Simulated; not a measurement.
# TiCo2: tests of the settings, part 3 of 3

Aim, for TiCo2: sweep the ratio of density to wavefunction cutoff.

DFT r2SCAN, scalar-relativistic, plane waves, PAW.

## (5) Ratio of density to wavefunction cutoff set to 9

Input file input.yaml:

```yaml
crystal:
  lattice:
    - [0.0, 3.352, 3.352]
    - [3.352, 0.0, 3.352]
    - [3.352, 3.352, 0.0]
  atoms:
    - { symbol: Ti, position: [0.5, 0.5, 0.5], spin: -0.73 }
    - { symbol: Ti, position: [0.75, 0.75, 0.75], spin: -0.73 }
    - { symbol: Co, position: [0.125, 0.125, 0.125], spin: 1.71 }
    - { symbol: Co, position: [0.625, 0.125, 0.125], spin: 1.71 }
    - { symbol: Co, position: [0.125, 0.125, 0.625], spin: 1.71 }
    - { symbol: Co, position: [0.125, 0.625, 0.125], spin: 1.71 }
basis:
  ecutwfc: 500
  ecutrho_ratio: 9
kpoints:
  mp_grid: { grid: [10, 10, 10] }
hamiltonian:
  xc: r2scan
scf:
  occupations: { method: gaussian, width: 0.1 }
output:
  forces: true
  stress: true
  eigenvalues: true
  populations: true
magnetization:
  spin_polarized: true
```

Started as:

```sh
> dft run input.yaml --threads 1 --pin off --max-ram 2560MiB --backend cpu --events-out ev --progress --plain --runs-dir out
```

What it wrote:

```text
Warning: RAYON_NUM_THREADS=1 ignored (pool sized by the plan → 1); use --threads N
Engine: dft, x86_64-unknown-linux-gnu
Pseudopotentials: kind: paw
Pseudopotential: Ti, paw, valence charge 12, recommended cutoff 500 eV (meta_gga), Ti.paw
Pseudopotential: Co, paw, valence charge 17, recommended cutoff 500 eV (meta_gga), Co.paw
Functional definition: r2SCAN
  parameter k0 = 0.174
  parameter k1 = 0.065
  parameter a1 = 4.9479
  exchange = r2scan_x(k0 = k0, k1 = k1, a1 = a1)
  correlation = r2scan_c
Crystal: 6 atoms, lattice volume = 75.326 Å³
Basis set: ecut = 500 eV, 1917 PW (Γ), exchange–correlation on 216×216×216 points (64 copies of the dense FFT grid, shifted against one another)
Bands: 61, of which v1, the nominal top of the filled ones, is band 46 counted from 1 (45 counted from 0)
Symmetry: 48 space group operations
Space group: Fd-3m (ITA 227), of the structure as read, at distance tolerance 4.2e-5 Å
Magnetic group: BNS 227.128 (UNI 1630), of the structure as read, at distance tolerance 4.2e-5 Å
k-points: 47 of 1000
Non-local potential: Ti, projectors of the file, l = 0: 3, l = 1: 2, l = 2: 3, l = 3: 1
Non-local potential: Co, projectors of the file, l = 0: 3, l = 1: 2, l = 2: 3, l = 3: 1
PAW form: soft (Blöchl's): semilocal exchange-correlation on the pseudo side does not see the compensation charge
PAW frozen core: Ti, regenerated for the run's functional (the file was generated under x = pbe(κ = 0.804, μ = 0.2195149727645171), c = pbe(β = 0.06672455060314922))
PAW frozen core: Co, regenerated for the run's functional (the file was generated under x = pbe(κ = 0.804, μ = 0.2195149727645171), c = pbe(β = 0.06672455060314922))
PAW one-centre angular grid: Ti, 590 points (default); XC on 160 Gauss nodes
PAW one-centre angular grid: Co, 590 points (default); XC on 160 Gauss nodes
Initial density: superposition of atomic densities (chi_scale 0.1, normalization cell)
Starting moments: Σ|m| = 8.3 μB on 6 of 6 sites
Initial wavefunctions: pseudopotential atomic-orbital guess
Functional: x = r2scan, c = r2scan; τ floored in thin density (d = 2e-4 eV/Å³)
SCF iter   1: F=—  HF=-25535.979185 eV  |F-HF|=—  |Δ(HF+E_count)|=         —  Δρ=6.95e-2 (↑3.83e-2 ↓6.95e-2)  dr2=6.63e0  dr2_τ=4.42e-2  dr2_m=2.38e-1  M=4.822 μB ∫|m|=7.889 μB  β_m=1.00  ethr=3.10e-3  ⟨swp⟩=4.8  Hψ=16838  notcnv=0  defer=37
Mixer restart at iter 1: flushing history
preconditioner: auto → Kerker (q_TF=auto, 2.821 Å⁻¹)  [metal: Δε(μ)=0.027 eV  Ē_g=6.112 eV  σ=0.100 eV  W_gap=0.15  n_scr=26 (ndim 8)  ℏωp=28.4 eV  f_vac=0.000  D(μ)=4.74/eV (n_scr^D=58)]
spin=Collinear: Kerker preconditioning applied to the charge; magnetization (m = ρ↑ − ρ↓) channel mixes plain (no charge-response kernel on spin).
SCF iter   2: F=—  HF=-25534.081501 eV  |F-HF|=—  |Δ(HF+E_count)|=    1.90e0  Δρ=2.61e-2 (↑2.43e-2 ↓2.61e-2)  dr2=3.15e0  dr2_τ=2.95e-2  dr2_m=2.67e-2  M=4.605 μB ∫|m|=8.133 μB  β_m=1.00  ethr=3.10e-3  ⟨swp⟩=2.5  Hψ=9966  notcnv=0  defer=563  κ⁻¹=1.0e0(r=1)
SCF iter   3: F=—  HF=-25534.883124 eV  |F-HF|=—  |Δ(HF+E_count)|=   8.02e-1  Δρ=1.90e-2 (↑1.89e-2 ↓1.90e-2)  dr2=2.25e0  dr2_τ=2.59e-3  dr2_m=1.47e-3  M=4.452 μB ∫|m|=8.204 μB  β_m=1.00  ethr=3.10e-3  ⟨swp⟩=2.0  Hψ=6731  notcnv=0  defer=575  κ⁻¹=4.5e-2(r=2)
SCF iter   4: F=—  HF=-25536.196666 eV  |F-HF|=—  |Δ(HF+E_count)|=    1.31e0  Δρ=9.67e-3 (↑8.82e-3 ↓9.67e-3)  dr2=5.63e-1  dr2_τ=2.53e-3  dr2_m=5.66e-4  M=4.197 μB ∫|m|=8.179 μB  β_m=1.00  ethr=2.45e-3  ⟨swp⟩=3.2  Hψ=9623  notcnv=0  defer=578  κ⁻¹=1.5e-2(r=3)
SCF iter   5: F=—  HF=-25536.246824 eV  |F-HF|=—  |Δ(HF+E_count)|=   5.02e-2  Δρ=7.10e-3 (↑6.69e-3 ↓7.10e-3)  dr2=1.49e-1  dr2_τ=2.66e-3  dr2_m=8.30e-4  M=4.151 μB ∫|m|=8.123 μB  β_m=1.00  ethr=6.12e-4  ⟨swp⟩=2.2  Hψ=7520  notcnv=0  defer=539  κ⁻¹=4.9e-3(r=4)
SCF iter   6: F=—  HF=-25536.331718 eV  |F-HF|=—  |Δ(HF+E_count)|=         —  Δρ=5.40e-3 (↑2.73e-3 ↓5.40e-3)  dr2=2.39e-2  dr2_τ=3.03e-4  dr2_m=2.22e-3  M=4.167 μB ∫|m|=8.229 μB  β_m=1.00  ethr=1.62e-4  ⟨swp⟩=2.2  Hψ=10172  notcnv=0  defer=530
Mixer restart at iter 6: flushing history
SCF iter   7: F=—  HF=-25536.339402 eV  |F-HF|=—  |Δ(HF+E_count)|=   7.68e-3  Δρ=5.08e-3 (↑2.37e-3 ↓5.08e-3)  dr2=2.71e-2  dr2_τ=4.20e-4  dr2_m=1.60e-3  M=4.154 μB ∫|m|=8.327 μB  β_m=1.00  ethr=2.60e-5  ⟨swp⟩=1.1  Hψ=5788  notcnv=0  defer=523  κ⁻¹=1.0e0(r=1)
SCF iter   8: F=—  HF=-25536.336510 eV  |F-HF|=—  |Δ(HF+E_count)|=   2.89e-3  Δρ=5.65e-3 (↑2.52e-3 ↓5.65e-3)  dr2=3.05e-2  dr2_τ=4.97e-4  dr2_m=2.20e-3  M=4.157 μB ∫|m|=8.299 μB  β_m=1.00  ethr=2.60e-5  ⟨swp⟩=1.0  Hψ=5734  notcnv=0  defer=523  κ⁻¹=1.3e-1(r=2)
SCF iter   9: F=—  HF=-25536.346888 eV  |F-HF|=—  |Δ(HF+E_count)|=   1.04e-2  Δρ=1.33e-3 (↑9.40e-4 ↓1.33e-3)  dr2=2.77e-3  dr2_τ=3.30e-5  dr2_m=6.38e-5  M=4.145 μB ∫|m|=8.409 μB  β_m=1.00  ethr=2.60e-5  ⟨swp⟩=2.1  Hψ=8796  notcnv=0  defer=523  κ⁻¹=4.1e-4(r=3)
SCF iter  10: F=—  HF=-25536.346967 eV  |F-HF|=—  |Δ(HF+E_count)|=   7.93e-5  Δρ=7.24e-4 (↑5.36e-4 ↓7.24e-4)  dr2=2.70e-4  dr2_τ=1.02e-5  dr2_m=2.40e-5  M=4.143 μB ∫|m|=8.405 μB  β_m=1.00  ethr=3.01e-6  ⟨swp⟩=2.0  Hψ=8029  notcnv=0  defer=510  κ⁻¹=3.2e-4(r=4)
SCF iter  11: F=—  HF=-25536.347287 eV  |F-HF|=—  |Δ(HF+E_count)|=   3.20e-4  Δρ=6.94e-4 (↑3.43e-4 ↓6.94e-4)  dr2=2.09e-4  dr2_τ=5.10e-6  dr2_m=4.98e-5  M=4.141 μB ∫|m|=8.398 μB  β_m=1.00  ethr=2.94e-7  ⟨swp⟩=2.2  Hψ=9084  notcnv=0  defer=511  κ⁻¹=3.2e-4(r=5)
SCF iter  12: F=—  HF=-25536.347950 eV  |F-HF|=—  |Δ(HF+E_count)|=   6.63e-4  Δρ=5.56e-4 (↑1.95e-4 ↓5.56e-4)  dr2=2.85e-4  dr2_τ=1.76e-6  dr2_m=3.04e-5  M=4.139 μB ∫|m|=8.375 μB  β_m=1.00  ethr=2.27e-7  ⟨swp⟩=2.0  Hψ=9154  notcnv=0  defer=513  κ⁻¹=1.1e-4(r=6)
SCF iter  13: F=—  HF=-25536.347987 eV  |F-HF|=—  |Δ(HF+E_count)|=   3.63e-5  Δρ=4.31e-4 (↑1.74e-4 ↓4.31e-4)  dr2=1.42e-4  dr2_τ=1.20e-6  dr2_m=2.00e-5  M=4.138 μB ∫|m|=8.373 μB  β_m=1.00  ethr=2.27e-7  ⟨swp⟩=1.1  Hψ=5862  notcnv=0  defer=513  κ⁻¹=3.4e-5(r=7)
SCF iter  14: F=—  HF=-25536.348194 eV  |F-HF|=—  |Δ(HF+E_count)|=   2.07e-4  Δρ=1.20e-4 (↑1.20e-4 ↓7.66e-5)  dr2=1.27e-5  dr2_τ=5.26e-7  dr2_m=1.26e-6  M=4.135 μB ∫|m|=8.353 μB  β_m=1.00  ethr=1.54e-7  ⟨swp⟩=2.0  Hψ=8973  notcnv=0  defer=513  κ⁻¹=3.9e-6(r=8)
SCF iter  15: F=—  HF=-25536.348211 eV  |F-HF|=—  |Δ(HF+E_count)|=   1.76e-5  Δρ=3.92e-5 (↑3.10e-5 ↓3.92e-5)  dr2=7.60e-7  dr2_τ=3.16e-8  dr2_m=2.18e-7  M=4.137 μB ∫|m|=8.347 μB  β_m=1.00  ethr=1.38e-8  ⟨swp⟩=2.0  Hψ=8490  notcnv=0  defer=509  κ⁻¹=2.4e-6(r=8)
SCF iter  16: F=—  HF=-25536.348214 eV  |F-HF|=—  |Δ(HF+E_count)|=   2.57e-6  Δρ=4.34e-5 (↑2.96e-5 ↓4.34e-5)  dr2=3.09e-6  dr2_τ=1.73e-8  dr2_m=3.81e-8  M=4.137 μB ∫|m|=8.345 μB  β_m=1.00  ethr=8.26e-10  ⟨swp⟩=2.0  Hψ=9183  notcnv=0  defer=509  κ⁻¹=2.1e-6(r=8)
SCF iter  17: F=—  HF=-25536.348216 eV  |F-HF|=—  |Δ(HF+E_count)|=   1.56e-6  Δρ=3.11e-5 (↑2.02e-5 ↓3.11e-5)  dr2=1.54e-6  dr2_τ=1.12e-8  dr2_m=3.48e-8  M=4.138 μB ∫|m|=8.345 μB  β_m=1.00  ethr=8.26e-10  ⟨swp⟩=2.0  Hψ=7577  notcnv=0  defer=509  κ⁻¹=5.4e-6(r=8)
SCF iter  18: F=—  HF=-25536.348216 eV  |F-HF|=—  |Δ(HF+E_count)|=   9.53e-7  Δρ=1.17e-5 (↑1.12e-5 ↓1.17e-5)  dr2=1.92e-7  dr2_τ=1.98e-9  dr2_m=5.60e-9  M=4.138 μB ∫|m|=8.345 μB  β_m=1.00  ethr=8.26e-10  ⟨swp⟩=2.0  Hψ=8989  notcnv=0  defer=509  κ⁻¹=2.0e-5(r=8)
SCF iter  19: F=—  HF=-25536.348217 eV  |F-HF|=—  |Δ(HF+E_count)|=   3.08e-7  Δρ=8.74e-6 (↑6.28e-6 ↓8.74e-6)  dr2=1.15e-7  dr2_τ=9.08e-10  dr2_m=1.39e-9  M=4.138 μB ∫|m|=8.345 μB  β_m=1.00  ethr=2.09e-10  ⟨swp⟩=2.0  Hψ=8811  notcnv=0  defer=509  κ⁻¹=1.5e-5(r=8)
SCF iter  20: F=—  HF=-25536.348217 eV  |F-HF|=—  |Δ(HF+E_count)|=   1.15e-7  Δρ=1.45e-6 (↑1.45e-6 ↓1.22e-6)  dr2=1.48e-9  dr2_τ=7.38e-11  dr2_m=5.48e-10  M=4.137 μB ∫|m|=8.344 μB  β_m=1.00  ethr=1.25e-10  ⟨swp⟩=2.0  Hψ=8939  notcnv=0  defer=509  κ⁻¹=4.3e-6(r=8)
SCF iter  21: F=—  HF=-25536.348217 eV  |F-HF|=—  |Δ(HF+E_count)|=   9.22e-9  Δρ=1.31e-6 (↑6.61e-7 ↓1.31e-6)  dr2=1.31e-9  dr2_τ=2.45e-11  dr2_m=2.87e-10  M=4.137 μB ∫|m|=8.344 μB  β_m=1.00  ethr=1.61e-12  ⟨swp⟩=2.0  Hψ=9919  notcnv=0  defer=509  κ⁻¹=4.1e-7(r=8)
SCF iter  22: F=—  HF=-25536.348217 eV  |F-HF|=—  |Δ(HF+E_count)|=   7.43e-9  Δρ=1.37e-6 (↑4.66e-7 ↓1.37e-6)  dr2=2.21e-9  dr2_τ=1.55e-11  dr2_m=2.53e-10  M=4.138 μB ∫|m|=8.344 μB  β_m=1.00  ethr=1.42e-12  ⟨swp⟩=2.0  Hψ=9885  notcnv=0  defer=509  κ⁻¹=3.9e-6(r=8)
SCF iter  23: F=-25536.348217 eV  HF=-25536.348217 eV  |F-HF|=1.28e-8  |Δ(HF+E_count)|=   9.26e-9  Δρ=3.31e-6 (↑6.15e-7 ↓3.31e-6)  dr2=1.41e-8  dr2_τ=6.11e-11  dr2_m=1.33e-9  M=4.137 μB ∫|m|=8.344 μB  ethr=1.42e-12  ⟨swp⟩=7.5  Hψ=21483  notcnv=0
SCF 1 converged in 23 iterations: F = -25536.348217 eV  dr2 = 1.41e-8
this state was not tested for a lower state beside it, because the mixer in use, unlike msr1, does not test its closes by its own steps (another_mixer; see scf.mixing.algorithm and scf.lower_state_search)
SCF converged after 23 iterations
Magnetization: 4.1375 μB (48.0687 up, 43.9313 down)
Absolute magnetization: 8.3458 μB (∫|ρ↑−ρ↓|, with the PAW one-centre terms)
Spin contamination: 1.2117 ħ² per cell (⟨S²⟩ above its minimum at these occupations)
Per-site moments (μB) at R_I (Å): [(-0.6651199942406506, 1.1464742744061027), (-0.6651199942406506, 1.1464742744061027), (1.5542771463153362, 0.9777165463466391), (1.5542771463153378, 0.9777165463466391), (1.5542771463153362, 0.9777165463466391), (1.5542771463153366, 0.9777165463466391)]
Free energy (F): -25536.348217 eV
Harris-Foulkes:  -25536.348217 eV  (|F-HF|=1.28e-8)
Internal energy: -25536.327717 eV  (E = F + TS)
E sigma→0 (E₀):  -25536.337967 eV
Entropy (-TS):   -0.020500 eV (-3.417 meV/atom)
Fermi energy:    17.249723 eV
--- Per-component energies (eV) ---
  E_band       = -1452.063606
  E_kinetic    = 2367.432981
  E_local      = -14358.476002  (includes V_loc(G=0)·N_el)
  E_nonlocal   = 1827.351518
  E_hartree    = 6103.022964
  E_xc         = -820.306468
  E_vxc        = -1191.422883  (∫ρ·V_xc dr)
  E_paw        = -8202.776874  (= ΣΔE_a)
  E_vpaw       = -2380.727956  (= ΣTr[D̂ρ^β])
  E_aug_tail   = -0.000017  (compensation charges beyond the density's cutoff)
  E_vtau       = 77.745406  (kinetic-family band-sum trace: ∫τ·v_τ [+ j·A + Jᵃ·Aᵃ] dr)
  E_ewald      = -12450.888079
  E_core_change = -1.687739  (= ΣΔE_core)
  E_smearing   = -0.020500  (= −TS)
  E_closure    = -0.000000  (closes the sum)
  Σ components = -25536.348217   (vs F -25536.348217, Δ=0.00e0)
--- Forces (eV/Å), atoms counted from 1 ---
  atom   1  Ti     0.00000000    -0.00000000    -0.00000000
  atom   2  Ti     0.00000000    -0.00000000    -0.00000000
  atom   3  Co     0.00000000    -0.00000000     0.00000000
  atom   4  Co     0.00000000     0.00000000    -0.00000000
  atom   5  Co     0.00000000    -0.00000000    -0.00000000
  atom   6  Co     0.00000000     0.00000000    -0.00000000
  max |Σ_I F_I| component: 1.73e-18 eV/Å
--- Stress (GPa, compression-positive) ---
       -1.322549       0.000000      -0.000000
       -0.000000      -1.322549       0.000000
        0.000000       0.000000      -1.322549
  P = ⅓ Tr σ = -1.3225 GPa (-13.225 kbar)
--- Band table (eV; the first three rows and the last of 94) ---
  k-point 0 ↑: bands = ["-83.0244", "-82.9606", "-82.9606", "-82.9606", "-45.0330", "-44.8951", "-44.8951", "-44.8951", "-44.8533", "-44.8533", "-44.7033", "-44.7033", "-44.7033", "-44.5932", "-44.5932", "-44.5932", "-42.0171", "-41.9356", "-17.2485", "-17.2485", "-17.2485", "-17.0673", "-17.0673", "-17.0673", "8.5293", "11.4423", "12.0533", "12.0533", "12.0533", "12.8619", "12.8619", "12.8619", "13.1378", "13.1378", "14.7821", "14.7821", "14.8040", "14.8040", "14.8040", "15.1535", "15.1535", "15.1535", "15.9358", "15.9358", "16.4445", "16.4445", "16.4445", "16.5345", "16.5345", "16.5345", "18.1397", "18.1397", "18.1397", "18.2532", "19.9088", "19.9088", "22.9872", "22.9872", "22.9872", "25.0213", "25.0213"]
  k-point 1 ↑: bands = ["-83.0232", "-82.9618", "-82.9606", "-82.9606", "-45.0262", "-44.8931", "-44.8921", "-44.8921", "-44.8517", "-44.8517", "-44.7066", "-44.7066", "-44.7033", "-44.6024", "-44.5945", "-44.5945", "-42.0154", "-41.9371", "-17.2505", "-17.2505", "-17.2480", "-17.0684", "-17.0652", "-17.0652", "8.6445", "11.4912", "12.0626", "12.0875", "12.0875", "12.8319", "12.8901", "12.8901", "13.1609", "13.1609", "14.6893", "14.6893", "14.7848", "14.7848", "14.8000", "15.0386", "15.0897", "15.0897", "15.8727", "15.8727", "16.3279", "16.3279", "16.4039", "16.4444", "16.8725", "16.8725", "17.4618", "18.1063", "18.1063", "18.8930", "19.8907", "19.8907", "22.3694", "22.8837", "22.8837", "25.0904", "25.0904"]
  k-point 2 ↑: bands = ["-83.0200", "-82.9651", "-82.9606", "-82.9606", "-45.0079", "-44.8859", "-44.8851", "-44.8851", "-44.8457", "-44.8457", "-44.7167", "-44.7167", "-44.7033", "-44.6289", "-44.5977", "-44.5977", "-42.0107", "-41.9413", "-17.2555", "-17.2555", "-17.2474", "-17.0706", "-17.0600", "-17.0600", "8.9804", "11.6146", "12.0966", "12.1838", "12.1838", "12.7502", "12.9636", "12.9636", "13.2406", "13.2406", "14.4356", "14.4356", "14.7253", "14.7444", "14.7444", "14.7897", "14.9516", "14.9516", "15.6002", "15.6002", "15.8071", "16.4442", "16.6294", "16.6294", "17.0758", "17.2082", "17.2082", "18.0219", "18.0219", "19.4681", "19.8553", "19.8553", "21.3766", "22.5474", "22.5474", "24.8223", "24.8223"]
  k-point 46 ↓: bands = ["-80.5233", "-80.5233", "-80.4882", "-80.4882", "-42.7387", "-42.7387", "-42.4878", "-42.4878", "-42.3938", "-42.3938", "-42.3426", "-42.3426", "-42.3382", "-42.3382", "-42.2754", "-42.2754", "-42.2048", "-42.2048", "-18.0608", "-18.0608", "-17.9231", "-17.9231", "-17.7845", "-17.7845", "11.5441", "11.5441", "12.7269", "12.7269", "14.0587", "14.0587", "14.2558", "14.2558", "14.8180", "14.8180", "15.0833", "15.0833", "15.2470", "15.2470", "15.6265", "15.6265", "15.8245", "15.8245", "16.7030", "16.7030", "17.7810", "17.7810", "17.8457", "17.8457", "18.1075", "18.1075", "18.5079", "18.5079", "19.2374", "19.2374", "19.3097", "19.3097", "19.5461", "19.5461", "22.9902", "22.9902", "26.2649"]
--- Löwdin populations: 6 sites ---
  site symbol       q [e]    m [muB]
     0     Ti     11.8268    -0.8273
     1     Ti     11.8268    -0.8273
     2     Co     16.7685     1.5362
     3     Co     16.7685     1.5362
     4     Co     16.7685     1.5362
     5     Co     16.7685     1.5362
  spilling = 0.013833 (of n_electrons = 92.000000)
```

Run time: 68 s. Hardware: 1 thread of Oxide Virtual Turin-like (Zen 5), shared host; peak memory 1.5 GiB.

This run gives -4256.0563 eV/atom at zero smearing, pressure -1.32 GPa and no gap on the mesh. Site moments in spheres: Ti -0.67 (×2), Co +1.55 (×4) μB; cell moment 4.14 μB. The log warns that the state wasn't tested for a lower one.

## (6) The sweep of the ratio of density to wavefunction cutoff side by side

Energies are per atom, extrapolated to zero smearing, and count from the run at 9. Pressure is positive in compression.

```csv
ratio,ΔE (meV/atom),pressure (GPa),cell moment (μB),SCF cycles,CPU time
2,-1.65,-1.14,4.14,21,91 s
3,-0.02,-1.32,4.14,21,85 s
9,0.00,-1.32,4.14,23,69 s
```

Times: CPU seconds on a shared machine, a rough guide.

## (7) What came out

What follows sums up all 3 parts.

| quantity | value |
| --- | --- |
| ratio of density to wavefunction cutoff: within 10 and 1 meV/atom of 9 from | 2; 3 |

What this shows: For the ratio of density to wavefunction cutoff, the energy stays within 1 meV/atom of the reference from 3 on. That is measured against the best run here, which may itself be short of the limit. The magnetic state reached may not be the lowest one. 
